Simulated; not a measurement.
# SiGeHO (doublet): one geometry, many settings at a displaced geometry (v2), part 2 of 2

Gaussian basis; the settings change from run to run.

### 8 BCCD(T) on ROHF/cc-pVDZ

in.yaml

```yaml
crystal:
  periodic: [false, false, false]
  atoms:
    - {symbol: Ge, position_ang: [0.064574, -0.140438, 2.560913]}
    - {symbol: Si, position_ang: [-0.100319, -0.229014, 0.379317]}
    - {symbol: O, position_ang: [-0.023664, -0.217397, -1.263471]}
    - {symbol: H, position_ang: [0.059409, 0.586849, -1.676759]}
basis:
  gaussian: {orbitals: cc-pVDZ}
magnetization: {spin_polarized: false, initial_magnetization: 1}
correlation: {method: bccd_t, electrons: outside_noble_gas}
accuracy: high
```

Command:

```console
dft run in.yaml --threads 1 --pin off --events-out ev --progress --plain --max-ram 2393MiB
```

The log of the run:

```text
Functional definition: HF
  name "HF"
  cite "Fock, Z. Phys. 61, 126 (1930) doi:10.1007/BF01340294"
  parent pbe
  exchange = exact_x
  correlation = 0
1263 factors; integrals over basis functions are off by at most 4.5e-9 eV
mean field evaluation 1: about -66384.5031 eV, gradient 3.0e1 eV
mean field evaluation 2: about -66384.5165 eV, gradient 3.0e1 eV
mean field evaluation 4: about -66386.3544 eV, gradient 2.4e0 eV
mean field evaluation 8: about -66386.4003 eV, gradient 1.9e-1 eV
mean field evaluation 16: about -66386.4018 eV, gradient 3.0e-7 eV
mean field evaluation 32: about -66386.4016 eV, gradient 9.3e-3 eV
mean field evaluation 64: about -66386.4018 eV, gradient 8.9e-8 eV
mean field evaluation 96: about -66386.2652 eV, gradient 1.7e-2 eV
mean field evaluation 128: about -66383.4257 eV, gradient 4.1e-1 eV
mean field evaluation 160: about -66383.0876 eV, gradient 2.8e0 eV
mean field evaluation 192: about -66386.2654 eV, gradient 1.5e-2 eV
mean field evaluation 224: about -66384.5256 eV, gradient 4.2e0 eV
mean field -66386.40175056 eV, -2439.6552660139 hartree, gradient 2.7e-8 eV, S^2 0.750000; 11 other end points of the search recorded, 0 dependent functions left out
mean field evaluation 256: about -66384.5309 eV, gradient 2.1e1 eV
mean field evaluation 288: about -66386.5363 eV, gradient 4.4e-2 eV
mean field evaluation 320: about -66386.4089 eV, gradient 1.2e0 eV
mean field evaluation 352: about -66386.5372 eV, gradient 8.6e-2 eV
mean field evaluation 384: about -66386.3916 eV, gradient 6.3e-1 eV
mean field evaluation 416: about -66386.4150 eV, gradient 5.0e-1 eV
determinant -66386.40175056 eV, -2439.6552660139 hartree, with singles and doubles -66396.41696060 eV, -2440.0233181943 hartree
determinant -66386.26524828 eV, -2439.6502496477 hartree, with singles and doubles -66396.23916570 eV, -2440.0167843521 hartree
determinant -66383.68862550 eV, -2439.5555605069 hartree, with singles and doubles -66393.67641163 eV, -2439.9226048772 hartree
determinant -66383.40789313 eV, -2439.5452437824 hartree, with singles and doubles -66393.39040349 eV, -2439.9120942717 hartree
determinant -66383.14242001 eV, -2439.5354878255 hartree, with singles and doubles -66393.55818724 eV, -2439.9182602111 hartree
determinant -66383.10690903 eV, -2439.5341828210 hartree, with singles and doubles -66392.96238540 eV, -2439.8963648972 hartree
determinant -66386.40175056 eV, -2439.6552660139 hartree, with singles and doubles -66396.41741106 eV, -2440.0233347484 hartree
determinant -66386.26524828 eV, -2439.6502496477 hartree, with singles and doubles -66396.23937866 eV, -2440.0167921781 hartree
20 core orbitals not correlated: weight in the atoms' cores, before any rotation towards them, 1.000 or more for the frozen orbitals, at most 0.000 for the correlated occupied ones
reference -66386.40175056 eV, -2439.6552660139 hartree; 8, 7 occupied and 36, 37 virtual orbitals, 1263 factors
second order -9.29065188 eV of doubles, -0.03494675 eV of singles
cycle   1  -9.98096760 eV  change    3.5e-2 eV  update   1.0e-2
cycle   2  -9.98590059 eV  change   -4.9e-3 eV  update   3.0e-3
cycle   3  -9.98589692 eV  change    3.7e-6 eV  update   1.1e-3
cycle   4  -9.98476176 eV  change    1.1e-3 eV  update   4.9e-4
cycle   5  -9.98509277 eV  change   -3.3e-4 eV  update   3.0e-4
cycle   6  -9.98518190 eV  change   -8.9e-5 eV  update   1.6e-4
cycle   7  -9.98514943 eV  change    3.2e-5 eV  update   9.8e-5
cycle   8  -9.98513882 eV  change    1.1e-5 eV  update   6.7e-5
cycle   9  -9.98512141 eV  change    1.7e-5 eV  update   5.0e-5
cycle  10  -9.98512655 eV  change   -5.1e-6 eV  update   3.8e-5
cycle  11  -9.98513399 eV  change   -7.4e-6 eV  update   3.3e-5
cycle  12  -9.98513991 eV  change   -5.9e-6 eV  update   3.0e-5
cycle  13  -9.98513554 eV  change    4.4e-6 eV  update   2.7e-5
cycle  14  -9.98513697 eV  change   -1.4e-6 eV  update   2.5e-5
cycle  15  -9.98513306 eV  change    3.9e-6 eV  update   2.0e-5
cycle  16  -9.98513556 eV  change   -2.5e-6 eV  update   1.8e-5
cycle  17  -9.98513377 eV  change    1.8e-6 eV  update   1.6e-5
cycle  18  -9.98513003 eV  change    3.7e-6 eV  update   4.0e-6
cycle  19  -9.98513142 eV  change   -1.4e-6 eV  update   2.4e-6
cycle  20  -9.98513257 eV  change   -1.2e-6 eV  update   9.7e-7
cycle  21  -9.98513219 eV  change    3.9e-7 eV  update   4.9e-7
cycle  22  -9.98513201 eV  change    1.8e-7 eV  update   2.0e-7
cycle  23  -9.98513197 eV  change    3.8e-8 eV  update   1.1e-7
cycle  24  -9.98513197 eV  change    3.0e-9 eV  update   6.4e-8
cycle  25  -9.98513199 eV  change   -2.2e-8 eV  update   3.7e-8
cycle  26  -9.98513200 eV  change   -6.1e-9 eV  update   1.8e-8
cycle  27  -9.98513199 eV  change    5.0e-9 eV  update   9.9e-9
cycle  28  -9.98513199 eV  change   4.3e-10 eV  update   4.2e-9
cycle  29  -9.98513199 eV  change   5.7e-10 eV  update   2.8e-9
cycle  30  -9.98513199 eV  change  -7.9e-10 eV  update   2.2e-9
cycle  31  -9.98513199 eV  change  -3.6e-10 eV  update   1.6e-9
perturbative correction -0.43296212 eV, -0.0159110644 hartree
Total energy: -66396.81984467 eV, -2440.0381239109 hartree
```

Wall time 52 s (1 thread of Arm Neoverse V1, shared host); peak memory 0.32 GiB.

From the report: correlation -10.4181 eV; largest double amplitude 0.08.

### 9 BCCD(T)/STO-3G

Changes to in.yaml since step 8:

```diff
@@ -8,5 +8,6 @@
 basis:
-  gaussian: {orbitals: cc-pVDZ}
-magnetization: {spin_polarized: false, initial_magnetization: 1}
+  gaussian: {orbitals: STO-3G, fitting: {mean_field: def2-universal-jkfit}}
+magnetization: {spin_polarized: true, initial_magnetization: 1}
+hamiltonian: {xc: {name: r2SCAN}}
 correlation: {method: bccd_t, electrons: outside_noble_gas}
-accuracy: high
+scf: {omitted_lower_state_checks: [cluster_reference]}
```

The command is unchanged.

The log of the run:

```text
Functional definition: r2SCAN
  name "r2SCAN"
  cite "Furness, Kaplan, Ning, Perdew & Sun, J. Phys. Chem. Lett. 11, 8208 (2020) doi:10.1021/acs.jpclett.0c02405"
  cite "Furness, Kaplan, Ning, Perdew & Sun, J. Phys. Chem. Lett. 11, 9248 (2020) doi:10.1021/acs.jpclett.0c03077"
  parent r2scan
  parameter k0 = 0.174
  parameter k1 = 0.065
  parameter a1 = 4.9479
  exchange = r2scan_x(k0 = k0, k1 = k1, a1 = a1)
  correlation = r2scan_c
these checks for a lower state are left out or cut short: cluster_reference
489 factors; integrals over basis functions are off by at most 1.6e-2 eV
mean field evaluation 1: about -65377.5196 eV, gradient 2.8e2 eV
mean field evaluation 2: about -65377.5279 eV, gradient 2.8e2 eV
mean field evaluation 4: about -65026.1866 eV, gradient 1.4e2 eV
mean field evaluation 8: about -65675.1079 eV, gradient 2.7e1 eV
mean field evaluation 16: about -65683.2021 eV, gradient 8.8e-3 eV
mean field evaluation 32: about -65682.8259 eV, gradient 6.3e0 eV
mean field evaluation 64: about -65681.5836 eV, gradient 5.3e0 eV
mean field evaluation 96: about -65682.6820 eV, gradient 4.1e0 eV
mean field evaluation 128: about -65626.3078 eV, gradient 9.7e1 eV
mean field evaluation 160: about -65591.4401 eV, gradient 1.4e2 eV
mean field -65683.20039675 eV, -2413.8130929083 hartree, gradient 2.8e-6 eV, S^2 0.770592; 11 other end points of the search recorded, 0 dependent functions left out
20 core orbitals not correlated, not the lowest: weight in the atoms' cores, before any rotation towards them, 0.836 or more for the frozen orbitals, at most 0.071 for the correlated occupied ones
reference -65620.67657660 eV, -2411.5153848980 hartree; 8, 7 occupied and 5, 6 virtual orbitals, 489 factors
second order -4.11691286 eV of doubles, -0.44885773 eV of singles
cycle   1  -4.09193224 eV  change    4.4e-1 eV  update   1.5e-1
cycle   2  -4.43231935 eV  change   -3.4e-1 eV  update   7.2e-2
cycle   3  -4.53441479 eV  change   -1.0e-1 eV  update   2.6e-2
cycle   4  -4.56130641 eV  change   -2.7e-2 eV  update   1.3e-2
cycle   5  -4.57187996 eV  change   -1.1e-2 eV  update   7.6e-3
cycle   6  -4.57227264 eV  change   -3.9e-4 eV  update   4.7e-3
cycle   7  -4.57085314 eV  change    1.4e-3 eV  update   3.6e-3
cycle   8  -4.57390107 eV  change   -3.0e-3 eV  update   2.2e-3
cycle   9  -4.57395911 eV  change   -5.8e-5 eV  update   1.0e-3
cycle  10  -4.57359278 eV  change    3.7e-4 eV  update   5.0e-4
cycle  11  -4.57363308 eV  change   -4.0e-5 eV  update   2.9e-4
cycle  12  -4.57357031 eV  change    6.3e-5 eV  update   2.2e-4
cycle  13  -4.57356788 eV  change    2.4e-6 eV  update   2.1e-4
cycle  14  -4.57359349 eV  change   -2.6e-5 eV  update   2.1e-4
cycle  15  -4.57368253 eV  change   -8.9e-5 eV  update   1.9e-4
cycle  16  -4.57361504 eV  change    6.7e-5 eV  update   1.3e-4
cycle  17  -4.57360949 eV  change    5.6e-6 eV  update   8.4e-5
cycle  18  -4.57361562 eV  change   -6.1e-6 eV  update   5.2e-5
cycle  19  -4.57363246 eV  change   -1.7e-5 eV  update   2.8e-5
cycle  20  -4.57365995 eV  change   -2.7e-5 eV  update   1.6e-5
cycle  21  -4.57366037 eV  change   -4.1e-7 eV  update   1.2e-5
perturbative correction -0.21518396 eV, -0.0079078648 hartree
WARN: the results are in doubt because among natural orbitals the method converges to other amplitudes
Total energy: -65625.46542094 eV, -2411.6913716813 hartree
In doubt: among natural orbitals the method converges to other amplitudes
Checks for a lower state left out: cluster_reference
```

It took 20 s on 1 thread of Arm Neoverse V1, shared host.

From the report: ⟨S²⟩ of the determinant 0.771 (pure doublet: 0.75); correlation -4.7888 eV; largest double amplitude 0.21. Mind the lines of doubt at the end of the log.

### 10 CCSD(T) on ROHF/cc-pVDZ

in.yaml

```yaml
crystal:
  periodic: [false, false, false]
  atoms:
    - {symbol: Ge, position_ang: [0.064574, -0.140438, 2.560913]}
    - {symbol: Si, position_ang: [-0.100319, -0.229014, 0.379317]}
    - {symbol: O, position_ang: [-0.023664, -0.217397, -1.263471]}
    - {symbol: H, position_ang: [0.059409, 0.586849, -1.676759]}
basis:
  gaussian: {orbitals: cc-pVDZ}
magnetization: {spin_polarized: false, initial_magnetization: 1}
correlation: {method: ccsd_t, electrons: valence}
accuracy: high
```

Same command.

The log of the run:

```text
Functional definition: HF
  name "HF"
  cite "Fock, Z. Phys. 61, 126 (1930) doi:10.1007/BF01340294"
  parent pbe
  exchange = exact_x
  correlation = 0
1263 factors; integrals over basis functions are off by at most 4.5e-9 eV
mean field evaluation 1: about -66384.5031 eV, gradient 3.0e1 eV
mean field evaluation 2: about -66384.5165 eV, gradient 3.0e1 eV
mean field evaluation 4: about -66386.3544 eV, gradient 2.4e0 eV
mean field evaluation 8: about -66386.4003 eV, gradient 1.9e-1 eV
mean field evaluation 16: about -66386.4018 eV, gradient 3.0e-7 eV
mean field evaluation 32: about -66386.4016 eV, gradient 9.3e-3 eV
mean field evaluation 64: about -66386.4018 eV, gradient 8.9e-8 eV
mean field evaluation 96: about -66386.2652 eV, gradient 1.7e-2 eV
mean field evaluation 128: about -66383.4257 eV, gradient 4.1e-1 eV
mean field evaluation 160: about -66383.0876 eV, gradient 2.8e0 eV
mean field evaluation 192: about -66386.2654 eV, gradient 1.5e-2 eV
mean field evaluation 224: about -66384.5256 eV, gradient 4.2e0 eV
mean field -66386.40175056 eV, -2439.6552660139 hartree, gradient 2.7e-8 eV, S^2 0.750000; 11 other end points of the search recorded, 0 dependent functions left out
mean field evaluation 256: about -66384.5309 eV, gradient 2.1e1 eV
mean field evaluation 288: about -66386.5363 eV, gradient 4.4e-2 eV
mean field evaluation 320: about -66386.4089 eV, gradient 1.2e0 eV
mean field evaluation 352: about -66386.5372 eV, gradient 8.6e-2 eV
mean field evaluation 384: about -66386.3916 eV, gradient 6.3e-1 eV
mean field evaluation 416: about -66386.4150 eV, gradient 5.0e-1 eV
determinant -66386.40175056 eV, -2439.6552660139 hartree, with singles and doubles -66396.88257042 eV, -2440.0404290396 hartree
determinant -66386.26524828 eV, -2439.6502496477 hartree, with singles and doubles -66396.70420596 eV, -2440.0338742665 hartree
determinant -66383.68862550 eV, -2439.5555605069 hartree, with singles and doubles -66394.14520520 eV, -2439.9398327230 hartree
determinant -66383.40789313 eV, -2439.5452437824 hartree, with singles and doubles -66393.86004809 eV, -2439.9293533927 hartree
determinant -66383.14242001 eV, -2439.5354878255 hartree, with singles and doubles -66394.01741531 eV, -2439.9351365312 hartree
determinant -66383.10690903 eV, -2439.5341828210 hartree, with singles and doubles -66393.42507724 eV, -2439.9133685087 hartree
determinant -66386.40175056 eV, -2439.6552660139 hartree, with singles and doubles -66396.88306322 eV, -2440.0404471495 hartree
determinant -66386.26524828 eV, -2439.6502496477 hartree, with singles and doubles -66396.70445332 eV, -2440.0338833567 hartree
15 core orbitals not correlated: weight in the atoms' cores, before any rotation towards them, 1.000 or more for the frozen orbitals, at most 0.000 for the correlated occupied ones
reference -66386.40175056 eV, -2439.6552660139 hartree; 13, 12 occupied and 36, 37 virtual orbitals, 1263 factors
second order -9.77742848 eV of doubles, -0.03596035 eV of singles
cycle   1  -10.48131643 eV  change   -3.8e-6 eV  update   5.3e-6
cycle   2  -10.48131803 eV  change   -1.6e-6 eV  update   4.0e-6
cycle   3  -10.48131991 eV  change   -1.9e-6 eV  update   2.9e-6
cycle   4  -10.48131728 eV  change    2.6e-6 eV  update   1.0e-6
cycle   5  -10.48131710 eV  change    1.7e-7 eV  update   5.4e-7
cycle   6  -10.48131762 eV  change   -5.2e-7 eV  update   3.0e-7
cycle   7  -10.48131771 eV  change   -9.3e-8 eV  update   1.5e-7
cycle   8  -10.48131765 eV  change    5.8e-8 eV  update   9.4e-8
cycle   9  -10.48131764 eV  change    1.2e-8 eV  update   7.9e-8
cycle  10  -10.48131763 eV  change    1.0e-8 eV  update   7.1e-8
cycle  11  -10.48131776 eV  change   -1.3e-7 eV  update   1.2e-7
cycle  12  -10.48131774 eV  change    1.7e-8 eV  update   7.0e-8
cycle  13  -10.48131775 eV  change   -9.0e-9 eV  update   6.0e-8
cycle  14  -10.48131774 eV  change    1.3e-8 eV  update   5.6e-8
cycle  15  -10.48131775 eV  change   -7.5e-9 eV  update   5.2e-8
cycle  16  -10.48131775 eV  change   -5.9e-9 eV  update   4.4e-8
cycle  17  -10.48131776 eV  change   -9.8e-9 eV  update   2.9e-8
cycle  18  -10.48131776 eV  change    3.6e-9 eV  update   1.6e-8
cycle  19  -10.48131776 eV  change   -1.8e-9 eV  update   7.8e-9
cycle  20  -10.48131776 eV  change  -5.0e-10 eV  update   4.0e-9
cycle  21  -10.48131776 eV  change  -4.8e-10 eV  update   1.9e-9
perturbative correction -0.43133110 eV, -0.0158511257 hartree
Total energy: -66397.31439943 eV, -2440.0562984629 hartree
```

It took 70 s on 1 thread of Arm Neoverse V1, shared host; peak memory 0.34 GiB.

From the report: correlation -10.9126 eV; T1 0.018; largest double amplitude 0.08.

### 11 All runs side by side

Where basis and cores are those of an earlier UCCSDT(Q)/cc-pVDZ run (-66396.9026 eV), and the records show the same count of frozen orbitals and kind of state, the miss against it is given; a blank cell means that this couldn't be shown. † marks a result that the program doubts.

```csv
level,correlated,functions,energy (eV),from UCCSDT(Q) (meV),time
HF (ROHF)/cc-pVDZ,,64,-66386.3990,10503.5,2.4 s
HF (ROHF)/STO-3G,,33,-65622.8213,,0.81 s
CCSD(T) on UHF/STO-3G,all,33,-65627.3043,,42 s
MP2 on UHF/cc-pVDZ,outside noble gas,64,-66395.3648,1537.7,15 s
CCSD on UHF/def2-SVP,outside noble gas,69,-66385.8000,,1.7 min
HF (ROHF)/def2-SVP,,69,-66375.8021,,6 s
BCCD(T) on ROHF/cc-pVDZ,outside noble gas,64,-66396.8198,82.7,52 s
BCCD(T)/STO-3G (on r2SCAN orbitals) †,outside noble gas,33,-65625.4654,,20 s
CCSD(T) on ROHF/cc-pVDZ,valence,64,-66397.3144,,70 s
```

### 12 Outcome

This closing draws on all 2 parts.

| quantity | value |
| --- | --- |
| runs | 9 |
| quickest | HF (ROHF)/STO-3G, 0.81 s |
| slowest | CCSD on UHF/def2-SVP, 1.7 min |

**Reading.** Total energies in different bases, with other cores or another treatment of relativity can't be set against each other. «valence» and «outside noble gas» are the program's key words; the logs give how many orbitals each freezes, and for Ga to Kr the 3d shell needn't follow the word's plain sense. CCSD on UHF/def2-SVP took 127 times as long as HF (ROHF)/STO-3G; the jobs differ in more than the method. Among the correlated runs with a miss given, it spans +83 to +1538 meV. Hartree-Fock, CASSCF and CASCI lack dynamic correlation by design.
